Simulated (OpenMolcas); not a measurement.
# Fe³⁺ among point charges: CASSCF and CASPT2 levels and susceptibility, part 2 of 2

Aim: the splitting of the states of Fe³⁺ in the field of 6 point charges, its lowest levels with spin-orbit coupling and its magnetic susceptibility.

OpenMolcas 26.06; ANO-RCC-VDZP, DKH2, active space 5 electrons in 5 orbitals (3d), orbitals: per spin and parity. Surroundings: 6 point charges of -2 e arranged as a trigonal antiprism (D3d), 2.04 Å from the ion, with a polar angle of 50.9° against the regular 54.74°. The steps go on from the part before.

### 7 CASPT2: IPEA 0.25, imaginary shift 0.1 (closed shells correlated: 3s 3p)

The input, a.inp:

```
>>> COPY JOB001 $Project.JobIph
&CASPT2
Multistate=1 1
Frozen=2 3
IPEA=0.25
Imaginary=0.1
MaxIter=60
WThr=0.0 0.3 0.05
PrWF=0.5
NoMix
>>> COPY JOB002 $Project.JobIph
&CASPT2
Multistate=24 1 2 3 4 5 6 7 8 9 10 11 12 13 14 15 16 17 18 19 20 21 22
23 24
NoMult
Frozen=2 3
IPEA=0.25
Imaginary=0.1
MaxIter=60
WThr=0.0 0.3 0.05
PrWF=0.5
NoMix
>>> COPY JOB003 $Project.JobIph
&CASPT2
Multistate=75 1 2 3 4 5 6 7 8 9 10 11 12 13 14 15 16 17 18 19 20 21 22
23 24 25 26 27 28 29 30 31 32 33 34 35 36 37 38 39 40 41 42 43 44 45 46
47 48 49 50 51 52 53 54 55 56 57 58 59 60 61 62 63 64 65 66 67 68 69 70
71 72 73 74 75
NoMult
Frozen=2 3
IPEA=0.25
Imaginary=0.1
MaxIter=60
WThr=0.0 0.3 0.05
PrWF=0.5
NoMix
```

Output:

```text
Orbital specifications:
      -----------------------

      Symmetry species                           1   2
                                                ag  au
      Frozen orbitals                            2   3
      Inactive orbitals                          1   3
      Active orbitals                            5   0
      Secondary orbitals                         7  13
      Deleted orbitals                           0   0
      Number of basis functions                 15  19
Type of calculation                        SS-CASPT2
      Fock operator                              state-specific
      IPEA shift                                 0.25
      Real shift                                 0.00
      Imaginary shift                            0.10
      The input orbitals will be transformed to quasi-canonical
Reference energy:       -1278.8187019912
      E2 (Non-variational):      -0.2637700636
      Shift correction:          -0.0000752011
      E2 (Variational):          -0.2638452647
      Total energy:           -1279.0825472559
      Residual norm:              0.0000007453
      Reference weight:           0.96111
      Contributions to the CASPT2 correlation energy
      Active & Virtual Only:         -0.0519543462
      One Inactive Excited:          -0.1359327292
      Two Inactive Excited:          -0.0758829882
::    CASPT2 Root  1     Total energy:  -1279.08254726
Orbital specifications:
      -----------------------

      Symmetry species                           1   2
                                                ag  au
      Frozen orbitals                            2   3
      Inactive orbitals                          1   3
      Active orbitals                            5   0
      Secondary orbitals                         7  13
      Deleted orbitals                           0   0
      Number of basis functions                 15  19
Type of calculation                        SS-CASPT2
      Fock operator                              state-specific
      IPEA shift                                 0.25
      Real shift                                 0.00
      Imaginary shift                            0.10
      The input orbitals will be transformed to quasi-canonical
Reference energy:       -1278.6553322314
      E2 (Non-variational):      -0.2774080434
      Shift correction:          -0.0000917636
      E2 (Variational):          -0.2774998070
      Total energy:           -1278.9328320385
      Residual norm:              0.0000009805
      Reference weight:           0.95766
      Contributions to the CASPT2 correlation energy
      Active & Virtual Only:         -0.0575233029
      One Inactive Excited:          -0.1425871978
      Two Inactive Excited:          -0.0772975428
Reference energy:       -1278.6542648740
      E2 (Non-variational):      -0.2771247036
      Shift correction:          -0.0000894434
      E2 (Variational):          -0.2772141470
      Total energy:           -1278.9314790210
      Residual norm:              0.0000000076
      Reference weight:           0.95783
      Contributions to the CASPT2 correlation energy
      Active & Virtual Only:         -0.0574661403
      One Inactive Excited:          -0.1419512521
      Two Inactive Excited:          -0.0777073112
::    CASPT2 Root  1     Total energy:  -1278.93283204
::    CASPT2 Root  2     Total energy:  -1278.93147902
::    CASPT2 Root  3     Total energy:  -1278.93144427
::    CASPT2 Root  4     Total energy:  -1278.92839797
::    CASPT2 Root  5     Total energy:  -1278.92602469
::    CASPT2 Root  6     Total energy:  -1278.92619358
::    CASPT2 Root  7     Total energy:  -1278.92488682
::    CASPT2 Root  8     Total energy:  -1278.92478337
::    CASPT2 Root  9     Total energy:  -1278.92384393
::    CASPT2 Root 10     Total energy:  -1278.90240269
::    CASPT2 Root 11     Total energy:  -1278.90241203
::    CASPT2 Root 12     Total energy:  -1278.90208236
::    CASPT2 Root 13     Total energy:  -1278.89632895
::    CASPT2 Root 14     Total energy:  -1278.89452747
::    CASPT2 Root 15     Total energy:  -1278.89427945
::    CASPT2 Root 16     Total energy:  -1278.88987911
::    CASPT2 Root 17     Total energy:  -1278.88971877
::    CASPT2 Root 18     Total energy:  -1278.82534035
::    CASPT2 Root 19     Total energy:  -1278.82527103
::    CASPT2 Root 20     Total energy:  -1278.82501796
::    CASPT2 Root 21     Total energy:  -1278.81803752
::    CASPT2 Root 22     Total energy:  -1278.81803650
::    CASPT2 Root 23     Total energy:  -1278.82018565
::    CASPT2 Root 24     Total energy:  -1278.81776599
Orbital specifications:
      -----------------------

      Symmetry species                           1   2
                                                ag  au
      Frozen orbitals                            2   3
      Inactive orbitals                          1   3
      Active orbitals                            5   0
      Secondary orbitals                         7  13
      Deleted orbitals                           0   0
      Number of basis functions                 15  19
Type of calculation                        SS-CASPT2
      Fock operator                              state-specific
      IPEA shift                                 0.25
      Real shift                                 0.00
      Imaginary shift                            0.10
      The input orbitals will be transformed to quasi-canonical
Reference energy:       -1278.5838148906
      E2 (Non-variational):      -0.2764916507
      Shift correction:          -0.0000965396
      E2 (Variational):          -0.2765881903
      Total energy:           -1278.8604030810
      Residual norm:              0.0000002784
      Reference weight:           0.95755
      Contributions to the CASPT2 correlation energy
      Active & Virtual Only:         -0.0555696362
      One Inactive Excited:          -0.1499937161
      Two Inactive Excited:          -0.0709282983
Reference energy:       -1278.5838148889
      E2 (Non-variational):      -0.2764271337
      Shift correction:          -0.0000964322
      E2 (Variational):          -0.2765235658
      Total energy:           -1278.8603384547
      Residual norm:              0.0000002777
      Reference weight:           0.95757
      Contributions to the CASPT2 correlation energy
      Active & Virtual Only:         -0.0555519504
      One Inactive Excited:          -0.1499511417
      Two Inactive Excited:          -0.0709240415
::    CASPT2 Root  1     Total energy:  -1278.86040308
::    CASPT2 Root  2     Total energy:  -1278.86033845
::    CASPT2 Root  3     Total energy:  -1278.85993810
::    CASPT2 Root  4     Total energy:  -1278.85840530
::    CASPT2 Root  5     Total energy:  -1278.85675748
::    CASPT2 Root  6     Total energy:  -1278.85651475
::    CASPT2 Root  7     Total energy:  -1278.85615768
::    CASPT2 Root  8     Total energy:  -1278.85774401
::    CASPT2 Root  9     Total energy:  -1278.85498214
::    CASPT2 Root 10     Total energy:  -1278.85501056
::    CASPT2 Root 11     Total energy:  -1278.85364297
::    CASPT2 Root 12     Total energy:  -1278.85365912
::    CASPT2 Root 13     Total energy:  -1278.85123606
::    CASPT2 Root 14     Total energy:  -1278.84744727
::    CASPT2 Root 15     Total energy:  -1278.84749714
::    CASPT2 Root 16     Total energy:  -1278.84569355
::    CASPT2 Root 17     Total energy:  -1278.84117332
::    CASPT2 Root 18     Total energy:  -1278.84122785
::    CASPT2 Root 19     Total energy:  -1278.83199657
::    CASPT2 Root 20     Total energy:  -1278.83313863
::    CASPT2 Root 21     Total energy:  -1278.83334488
::    CASPT2 Root 22     Total energy:  -1278.82735470
::    CASPT2 Root 23     Total energy:  -1278.82515386
::    CASPT2 Root 24     Total energy:  -1278.82517029
::    CASPT2 Root 25     Total energy:  -1278.82358027
::    CASPT2 Root 26     Total energy:  -1278.81300247
::    CASPT2 Root 27     Total energy:  -1278.81283590
::    CASPT2 Root 28     Total energy:  -1278.81144270
::    CASPT2 Root 29     Total energy:  -1278.80818955
::    CASPT2 Root 30     Total energy:  -1278.80822807
```

This run took 7.3 s in all on 1 thread, shared host.

SS-CASPT2: lowest energy less the reference's lowest, -0.2638 hartree; reference weights 0.949 to 0.961.

Spin-free states, with their symmetry labels:

| state | degeneracy | E (cm-1) | free-ion L (%) |
| --- | --- | --- | --- |
| 6A1 | 1 | 0 | S (100) |
| 4A2 | 1 | 32859 | G (86) |
| 4E | 2 | 33159 | G (84) |
| 4A1 | 1 | 33832 | G (98) |
| 4E | 2 | 34334 | G (99) |
| 4E | 2 | 34614 | G (99) |
| 4A1 | 1 | 34831 | G (100) |
| 4E | 2 | 39536 | P (60) |
| 4A2 | 1 | 39607 | P (88) |
| 4A1 | 1 | 40870 | D (98) |
| 4E | 2 | 41293 | D (90) |
| 4E | 2 | 42303 | D (79) |
| 2E | 2 | 48762 | I (85) |
| 2A1 | 1 | 48857 | I (86) |
| 2A2 | 1 | 49193 | I (91) |
| 2A2 | 1 | 49339 | I (93) |
| 2E | 2 | 49582 | I (94) |
| 2A1 | 1 | 49687 | I (93) |
| 2E | 2 | 49942 | I (96) |
| 2E | 2 | 50237 | I (99) |
| 2A1 | 1 | 50767 | I (100) |
| 2E | 2 | 51593 | D (59) |
| 2A1 | 1 | 51983 | D (55) |
| 2E | 2 | 52969 | D (86) |

With spin-orbit coupling:

```csv
E (cm-1),Degeneracy,Label,2S+1,g
0,2,E1/2,6,0.00 0.00 10.01
0,2,E3/2,6,0.00 0.00 6.01
0,2,E1/2,6,2.00 6.01 6.01
32840,2,E1/2,4,2.15 3.88 3.88
32850,2,E3/2,4,0.00 0.00 6.53
33090,2,E1/2,4,0.02 0.02 7.83
33130,2,E3/2,4,0.00 0.00 3.81
33170,2,E1/2,4,0.04 1.47 1.47
33200,2,E1/2,4,1.46 1.46 3.89
33820,2,E1/2,4,1.86 3.47 3.47
33830,2,E3/2,4,0.00 0.00 5.54
34310,2,E1/2,4,0.56 0.56 0.58
34330,2,E1/2,4,1.09 1.09 3.51
34350,2,E3/2,4,0.00 0.00 7.65
34360,2,E1/2,4,0.01 0.01 11.77
34580,2,E1/2,4,0.38 0.38 7.17
34600,2,E1/2,4,0.30 0.30 3.29
34620,2,E3/2,4,0.00 0.00 0.73
34650,2,E1/2,4,0.01 0.01 4.44
34820,2,E1/2,4,1.95 3.96 3.96
34830,2,E3/2,4,0.00 0.00 5.91
39010,2,E1/2,4,0.02 0.02 7.65
39180,2,E3/2,4,0.00 0.00 4.15
39330,2,E1/2,4,1.37 2.48 2.48
```

Powder χT (cm³ K/mol): 4.38 at 2 K, 4.39 at 5 K, 4.39 at 10 K, 4.39 at 20 K, 4.39 at 50 K, 4.39 at 100 K, 4.39 at 150 K, 4.39 at 200 K, 4.39 at 250 K, 4.39 at 300 K.

### 8 The methods side by side

A. CASSCF
B. SS-CASPT2, IPEA 0.25, imaginary shift 0.1 (closed shells correlated: 3s 3p)

| method | ground state | first gap with spin-orbit (cm-1) | χT at 300 K |
| --- | --- | --- | --- |
| A | 6A1 | 0.2 | 4.39 |
| B | 6A1 | 0.1 | 4.39 |

### 9 Outcome

What follows sums up all 2 parts.

```
                 quantity                                                                        value
                   method  SS-CASPT2, IPEA 0.25, imaginary shift 0.1 (closed shells correlated: 3s 3p)
   spin-free ground state                                              6A1, 1-fold in its orbital part
             lowest level                                           2-fold E1/2, g = 0.00, 0.00, 10.01
               next level                                                                     0.1 cm⁻¹
              χT at 300 K                                                               4.39 cm³ K/mol
effective moment at 300 K                                                                      5.92 μB
```

Cost by method:

| method | time of its own steps | time with the reference |
| --- | --- | --- |
| A. CASSCF | 26 s | 26 s |
| B. SS-CASPT2, IPEA 0.25, imaginary shift 0.1, +3s 3p | 7.3 s | 33 s |

Times are of one thread on a shared host.

What this shows: The spin-free ground state (6A1) comes to 100 % from free-ion S terms and keeps the highest spin of the shell. χT at 300 K is 4.39, against 4.39 cm³ K/mol for the spin alone, as a half-filled shell (L = 0) has no orbital moment. An active space of the d shell alone favours high spin; real ions in strong fields can be low spin. CASPT2 does not keep the components of a term degenerate, and the means are used. The field of point charges can differ much from that of real complexes. With metal d orbitals alone active, the gaps between spin states are rough; where two lie within a few thousand cm-1, their order is open. Point charges carry no covalency, so the field is a model and not that of real ligands.
